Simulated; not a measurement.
# GaPNH+ (doublet): one geometry, many settings

Aim: run GaPNH+ (doublet) at one geometry under a spread of methods and options, and see what each costs and gives.

Program: an electronic-structure code, Gaussian basis. Level of theory: the settings change from run to run. These are calculated values, not measurements.

35 further runs of the same task are left out: 8 for a known fault of the program, 9 that didn't finish, 18 set aside as unsound or not needed. Runs told in other sessions of the task aren't counted.

**1. The system**

The geometry is a PBE0/def2-TZVP stationary point (not a proven minimum) of the parent state, kept for this charge and spin. No spin-orbit coupling is included. The filled d shell of Ga may be among the frozen orbitals whatever the setting's name suggests.

4 atoms, charge 1, spin multiplicity 2.

Atoms are counted from 1 here; the program's logs count them from 0.

Bond lengths: Ga1–N3 1.927 Å, P2–N3 1.679 Å, N3–H4 1.015 Å. Angles: Ga1–N3–P2 122.2°, Ga1–N3–H4 121.1°, P2–N3–H4 116.7°.

**2. HF (UHF)/STO-3G**

in.yaml reads:

```yaml
crystal:
  periodic: [false, false, false]
  atoms:
    - {symbol: Ga, position_ang: [0.000000, 0.068058, 1.074262]}
    - {symbol: P, position_ang: [0.000000, 0.224776, -2.080757]}
    - {symbol: N, position_ang: [0.000000, -0.712125, -0.687525]}
    - {symbol: H, position_ang: [0.000000, -1.719206, -0.815467]}
basis:
  gaussian: {orbitals: STO-3G}
total_charge: 1
magnetization: {spin_polarized: true, initial_magnetization: 1}
hamiltonian: {xc: hf, pseudopotentials: {relativity: none}}
scf: {lower_state_search: full}
output: {orbitals: {seedname: orbitals}}
```

Launch:

```bash
dft run in.yaml --threads 1 --pin off --events-out ev --progress --plain --max-ram 2393MiB
```

The log of the run, cut to the lines that bear on the results:

```text
Functional definition: HF
  name "HF"
  cite "Fock, Z. Phys. 61, 126 (1930) doi:10.1007/BF01340294"
  parent pbe
[...]
354 factors; integrals over basis functions are off by at most 3.3e-5 eV
[...]
mean field -62370.00917967 eV, -2292.0555614424 hartree, gradient 1.6e-6 eV, S^2 2.251917; 18 other end points of the search recorded, 0 dependent functions left out
reference -62370.00917967 eV, -2292.0555614424 hartree; 27, 26 occupied and 6, 7 virtual orbitals, 354 factors
Total energy: -62370.00917967 eV, -2292.0555614424 hartree
```

Wall time 7 s (1 thread of Arm Neoverse V1, shared host).

From the report: ⟨S²⟩ of the determinant 2.252 (pure doublet: 0.75). The determinant of HF (⟨S²⟩ 2.25) is far from a pure spin state, so its energy mixes those of several spin states; that is harmless only where they are near-degenerate.

**3. NEVPT2(7,4)/6-31G**

in.yaml reads:

```yaml
crystal:
  periodic: [false, false, false]
  atoms:
    - {symbol: Ga, position_ang: [0.000000, 0.068058, 1.074262]}
    - {symbol: P, position_ang: [0.000000, 0.224776, -2.080757]}
    - {symbol: N, position_ang: [0.000000, -0.712125, -0.687525]}
    - {symbol: H, position_ang: [0.000000, -1.719206, -0.815467]}
basis:
  gaussian: {orbitals: 6-31G}
total_charge: 1
magnetization: {spin_polarized: false, initial_magnetization: 1}
correlation: {method: sc_nevpt2, electrons: outside_noble_gas, active_space: {window: {electrons: 7, orbitals: 4}}}
```

The command is unchanged.

The log of the run, cut to the lines that bear on the results:

```text
Functional definition: HF
  name "HF"
  cite "Fock, Z. Phys. 61, 126 (1930) doi:10.1007/BF01340294"
  parent pbe
[...]
555 factors; integrals over basis functions are off by at most 4.3e-4 eV
[...]
mean field -63086.18688395 eV, -2318.3746066320 hartree, gradient 2.7e-6 eV, S^2 0.750000; 8 other end points of the search recorded, 0 dependent functions left out
reference -63086.18688395 eV, -2318.3746066320 hartree; 27, 26 occupied and 26, 27 virtual orbitals, 555 factors
state -63086.18688395 eV, -2318.3746066320 hartree
state -63086.18688395 eV, -2318.3746066320 hartree; corrected -63091.04928462 eV, -2318.5532965608 hartree
WARN: 3 active orbitals are nearly empty or full. The corrections depend on them more than the energy does, and are more stable in an active space without them
Total energy: -63091.04928462 eV, -2318.5532965608 hartree
```

It took 6.5 s on 1 thread of Arm Neoverse V1, shared host.

From the report: 3 determinants; active occupations 2.00, 2.00, 2.00, 1.00. The report marks this result as in doubt.

**4. MRCISD+Q(7,5)/STO-3G**

Edit in.yaml of step 3 so:

```diff
@@ -8,5 +8,6 @@
 basis:
-  gaussian: {orbitals: 6-31G}
+  gaussian: {orbitals: STO-3G, point_charges: [{charge: -1.00, position_ang: [3.221, 0.289, -0.585]}]}
 total_charge: 1
 magnetization: {spin_polarized: false, initial_magnetization: 1}
-correlation: {method: sc_nevpt2, electrons: outside_noble_gas, active_space: {window: {electrons: 7, orbitals: 4}}}
+correlation: {method: fic_mrcisd_q, electrons: outside_noble_gas, active_space: {window: {electrons: 7, orbitals: 5}}}
+scf: {lower_state_search: full}
```

Launched as before.

The log of the run, cut to the lines that bear on the results:

```text
Functional definition: HF
  name "HF"
  cite "Fock, Z. Phys. 61, 126 (1930) doi:10.1007/BF01340294"
  parent pbe
[...]
354 factors; integrals over basis functions are off by at most 3.3e-5 eV
[...]
mean field -62371.90937918 eV, -2292.1253924864 hartree, gradient 2.2e-6 eV, S^2 0.750000; 27 other end points of the search recorded, 0 dependent functions left out
reference -62371.90937918 eV, -2292.1253924864 hartree; 27, 26 occupied and 6, 7 virtual orbitals, 354 factors
state -62373.93646333 eV, -2292.1998864546 hartree
contracted CI cycle   1: correlation 0.00000000 eV, 0.0000000000 hartree, residual 1.27e1 eV
contracted CI cycle   2: correlation -3.20366236 eV, -0.1177324203 hartree, residual 3.32e0 eV
contracted CI cycle   3: correlation -3.55219722 eV, -0.1305408400 hartree, residual 1.26e0 eV
contracted CI cycle   4: correlation -3.60724180 eV, -0.1325636912 hartree, residual 4.90e-1 eV
contracted CI cycle   5: correlation -3.61479933 eV, -0.1328414252 hartree, residual 1.75e-1 eV
contracted CI cycle   6: correlation -3.61555343 eV, -0.1328691379 hartree, residual 5.53e-2 eV
contracted CI cycle   7: correlation -3.61565179 eV, -0.1328727525 hartree, residual 2.24e-2 eV
contracted CI cycle   8: correlation -3.61566418 eV, -0.1328732077 hartree, residual 7.19e-3 eV
contracted CI cycle   9: correlation -3.61566565 eV, -0.1328732618 hartree, residual 2.96e-3 eV
contracted CI cycle  10: correlation -3.61566599 eV, -0.1328732744 hartree, residual 1.64e-3 eV
state -62373.93646333 eV, -2292.1998864546 hartree; corrected -62377.99706648 eV, -2292.3491108681 hartree
Total energy: -62377.99706648 eV, -2292.3491108681 hartree
```

Wall time 8 s (1 thread of Arm Neoverse V1, shared host).

From the report: 50 determinants; active occupations 2.00, 2.00, 1.32, 1.00, 0.68.

**5. CCSD(T)/cc-pVDZ**

in.yaml reads:

```yaml
crystal:
  periodic: [false, false, false]
  atoms:
    - {symbol: Ga, position_ang: [0.000000, 0.068058, 1.074262]}
    - {symbol: P, position_ang: [0.000000, 0.224776, -2.080757]}
    - {symbol: N, position_ang: [0.000000, -0.712125, -0.687525]}
    - {symbol: H, position_ang: [0.000000, -1.719206, -0.815467]}
basis:
  gaussian: {orbitals: cc-pVDZ}
total_charge: 1
magnetization: {spin_polarized: true, initial_magnetization: 1}
hamiltonian: {xc: {name: PBE0}}
correlation: {method: ccsd_t, electrons: outside_noble_gas}
output: {forces: true}
```

The command is unchanged.

The log of the run, cut to the lines that bear on the results:

```text
Functional definition: PBE0
  name "PBE0"
  cite "Adamo & Barone, J. Chem. Phys. 110, 6158 (1999) doi:10.1063/1.478522"
  cite "Perdew, Burke & Ernzerhof, Phys. Rev. Lett. 77, 3865 (1996) doi:10.1103/PhysRevLett.77.3865"
  parent pbe
[...]
696 factors; integrals over basis functions are off by at most 1.4e-3 eV
[...]
mean field -63151.94521065 eV, -2320.7911805656 hartree, gradient 6.2e-6 eV, S^2 0.761916; 3 other end points of the search recorded, 0 dependent functions left out
20 core orbitals not correlated: weight in the atoms' cores, before any rotation towards them, 0.820 or more for the frozen orbitals, at most 0.176 for the correlated occupied ones
reference -63095.44490467 eV, -2318.7148326180 hartree; 7, 6 occupied and 37, 38 virtual orbitals, 696 factors
second order -8.59884079 eV of doubles, -0.27357419 eV of singles
cycle   1  -8.65881532 eV  change    2.1e-1 eV  update   1.3e-1
[...]
cycle  17  -9.21433041 eV  change    9.0e-7 eV  update   4.4e-7
perturbative correction -0.41115748 eV, -0.0151097587 hartree
[...]
Total energy: -63105.07039256 eV, -2319.0685627735 hartree
Atom 0 at     0.000000     0.068058     1.074262 Å, force    -0.000000     1.213923     2.959022 eV/Å
Atom 1 at     0.000000     0.224776    -2.080757 Å, force     0.000000    -1.029175     1.195128 eV/Å
Atom 2 at     0.000000    -0.712125    -0.687525 Å, force    -0.000000     0.837033    -3.881095 eV/Å
Atom 3 at     0.000000    -1.719206    -0.815467 Å, force     0.000000    -1.021781    -0.273055 eV/Å
Dipole moment:    -0.000000    -0.253592    -0.653361 e Å
```

Run time: 20 s. Hardware: 1 thread of Arm Neoverse V1, shared host.

From the report: ⟨S²⟩ of the determinant 0.762 (pure doublet: 0.75); correlation -9.6255 eV; T1 0.017; largest double amplitude 0.10. The orbitals are Kohn-Sham ones, so correlation energy and T1 don't compare with those on Hartree-Fock orbitals.

**6. MRCISD+Q(1,3)/STO-3G**

in.yaml reads:

```yaml
crystal:
  periodic: [false, false, false]
  atoms:
    - {symbol: Ga, position_ang: [0.000000, 0.068058, 1.074262]}
    - {symbol: P, position_ang: [0.000000, 0.224776, -2.080757]}
    - {symbol: N, position_ang: [0.000000, -0.712125, -0.687525]}
    - {symbol: H, position_ang: [0.000000, -1.719206, -0.815467]}
basis:
  gaussian: {orbitals: STO-3G}
total_charge: 1
magnetization: {spin_polarized: false, initial_magnetization: 1}
correlation: {method: fic_mrcisd_q, electrons: valence, active_space: {window: {electrons: 1, orbitals: 3}}}
accuracy: high
```

Launched as before.

The log of the run, cut to the lines that bear on the results:

```text
Functional definition: HF
  name "HF"
  cite "Fock, Z. Phys. 61, 126 (1930) doi:10.1007/BF01340294"
  parent pbe
[...]
513 factors; integrals over basis functions are off by at most 1.5e-8 eV
[...]
mean field -62367.55239739 eV, -2291.9652763586 hartree, gradient 1.2e-8 eV, S^2 0.750000; 21 other end points of the search recorded, 0 dependent functions left out
reference -62367.55239739 eV, -2291.9652763586 hartree; 27, 26 occupied and 6, 7 virtual orbitals, 513 factors
state -62367.55239739 eV, -2291.9652763586 hartree
contracted CI cycle   1: correlation 0.00000000 eV, 0.0000000000 hartree, residual 1.31e1 eV
contracted CI cycle   2: correlation -3.77764634 eV, -0.1388259425 hartree, residual 3.48e0 eV
contracted CI cycle   3: correlation -4.29329994 eV, -0.1577758629 hartree, residual 1.49e0 eV
contracted CI cycle   4: correlation -4.39672500 eV, -0.1615766634 hartree, residual 7.92e-1 eV
[...]
contracted CI cycle  35: correlation -4.80650001 eV, -0.1766356175 hartree, residual 3.17e-6 eV
contracted CI cycle  36: correlation -4.80650001 eV, -0.1766356175 hartree, residual 2.20e-6 eV
contracted CI cycle  37: correlation -4.80650001 eV, -0.1766356175 hartree, residual 1.56e-6 eV
contracted CI cycle  38: correlation -4.80650001 eV, -0.1766356175 hartree, residual 1.05e-6 eV
contracted CI cycle  39: correlation -4.80650001 eV, -0.1766356175 hartree, residual 6.25e-7 eV
contracted CI cycle  40: correlation -4.80650001 eV, -0.1766356175 hartree, residual 3.89e-7 eV
contracted CI cycle  41: correlation -4.80650001 eV, -0.1766356175 hartree, residual 2.30e-7 eV
state -62365.97941519 eV, -2291.9074703292 hartree; corrected -62372.68044869 eV, -2292.1537287680 hartree
state -62367.55239739 eV, -2291.9652763586 hartree; corrected -62373.08310547 eV, -2292.1685261318 hartree
WARN: 2 active orbitals are nearly empty or full. The corrections depend on them more than the energy does, and are more stable in an active space without them
Total energy: -62373.08310547 eV, -2292.1685261318 hartree
```

Run time: 19 s. Hardware: 1 thread of Arm Neoverse V1, shared host.

From the report: 2 determinants; active occupations 1.00, 0.00, 0.00. The report marks this result as in doubt.

**7. CCSD on UHF/6-31G***

in.yaml reads:

```yaml
crystal:
  periodic: [false, false, false]
  atoms:
    - {symbol: Ga, position_ang: [0.000000, 0.068058, 1.074262]}
    - {symbol: P, position_ang: [0.000000, 0.224776, -2.080757]}
    - {symbol: N, position_ang: [0.000000, -0.712125, -0.687525]}
    - {symbol: H, position_ang: [0.000000, -1.719206, -0.815467]}
basis:
  gaussian: {orbitals: "6-31G*"}
total_charge: 1
magnetization: {spin_polarized: true, initial_magnetization: 1}
correlation: {method: ccsd, electrons: outside_noble_gas, diis_vectors: 1}
scf: {lower_state_search: light}
```

Same command.

The log of the run, cut to the lines that bear on the results:

```text
Functional definition: HF
  name "HF"
  cite "Fock, Z. Phys. 61, 126 (1930) doi:10.1007/BF01340294"
  parent pbe
[...]
646 factors; integrals over basis functions are off by at most 8.4e-4 eV
[...]
mean field -63088.70219506 eV, -2318.4670426103 hartree, gradient 2.3e-6 eV, S^2 1.064226; 22 other end points of the search recorded, 0 dependent functions left out
determinant -63088.70219506 eV, -2318.4670426103 hartree, with singles and doubles -63097.30239977 eV, -2318.7830943040 hartree
determinant -63087.51015005 eV, -2318.4232357642 hartree, with singles and doubles -63096.10862536 eV, -2318.7392239033 hartree
determinant -63087.45767421 eV, -2318.4213073125 hartree, with singles and doubles -63095.89572075 eV, -2318.7313998033 hartree
determinant -63086.68647722 eV, -2318.3929663458 hartree, with singles and doubles -63094.56553364 eV, -2318.6825163288 hartree
[...]
determinant -63086.24988256 eV, -2318.3769217882 hartree, with singles and doubles -63093.60202519 eV, -2318.6471080462 hartree
determinant -63086.04972919 eV, -2318.3695662875 hartree, with singles and doubles -63094.30907825 eV, -2318.6730917671 hartree
determinant -63086.02345849 eV, -2318.3686008569 hartree, with singles and doubles -63094.52996047 eV, -2318.6812090390 hartree
determinant -63085.13314492 eV, -2318.3358824367 hartree, with singles and doubles -63093.04253513 eV, -2318.6265471659 hartree
20 core orbitals not correlated, not the lowest: weight in the atoms' cores, before any rotation towards them, 0.657 or more for the frozen orbitals, at most 0.338 for the correlated occupied ones
reference -63088.70219506 eV, -2318.4670426103 hartree; 7, 6 occupied and 44, 45 virtual orbitals, 646 factors
second order -7.44421944 eV of doubles, -0.00000000 eV of singles
cycle   1  -8.60042593 eV  change   -2.2e-4 eV  update   4.0e-3
[...]
cycle  17  -8.61063143 eV  change   -5.6e-6 eV  update   2.3e-6
Total energy: -63097.31282649 eV, -2318.7834774788 hartree
```

It took 45 s on 1 thread of Arm Neoverse V1, shared host.

From the report: ⟨S²⟩ of the determinant 1.064 (pure doublet: 0.75); correlation -8.6106 eV; T1 0.055; largest double amplitude 0.11.

**8. The runs in one table**

Where basis and cores are those of an earlier UCCSDT(Q)/cc-pVDZ run (-63105.3410 eV), and the records show the same count of frozen orbitals and kind of state, the miss against it is given; a blank cell means that this couldn't be shown. † marks a result that the program doubts.

```tsv
level	correlated	functions	energy (eV)	from UCCSDT(Q) (meV)	time
HF (UHF)/STO-3G		33	-62370.0092		7 s
NEVPT2(7,4)/6-31G †	outside noble gas	53	-63091.0493		6.5 s
MRCISD+Q(7,5)/STO-3G (beside a point charge)	outside noble gas	33	-62377.9971		8 s
CCSD(T)/cc-pVDZ (on PBE0 orbitals)	outside noble gas	64	-63105.0704	270.6	20 s
MRCISD+Q(1,3)/STO-3G †	valence	33	-62373.0831		19 s
CCSD on UHF/6-31G*	outside noble gas	71	-63097.3128		45 s
```

**9. Outcome**

| quantity | value |
| --- | --- |
| runs | 6 |
| quickest | NEVPT2(7,4)/6-31G †, 6.5 s |
| slowest | CCSD on UHF/6-31G*, 45 s |

What this shows: CCSD on UHF/6-31G* took 7 times as long as NEVPT2(7,4)/6-31G †; the jobs differ in more than the method. Cores frozen from Kohn-Sham orbitals shift the total energy.
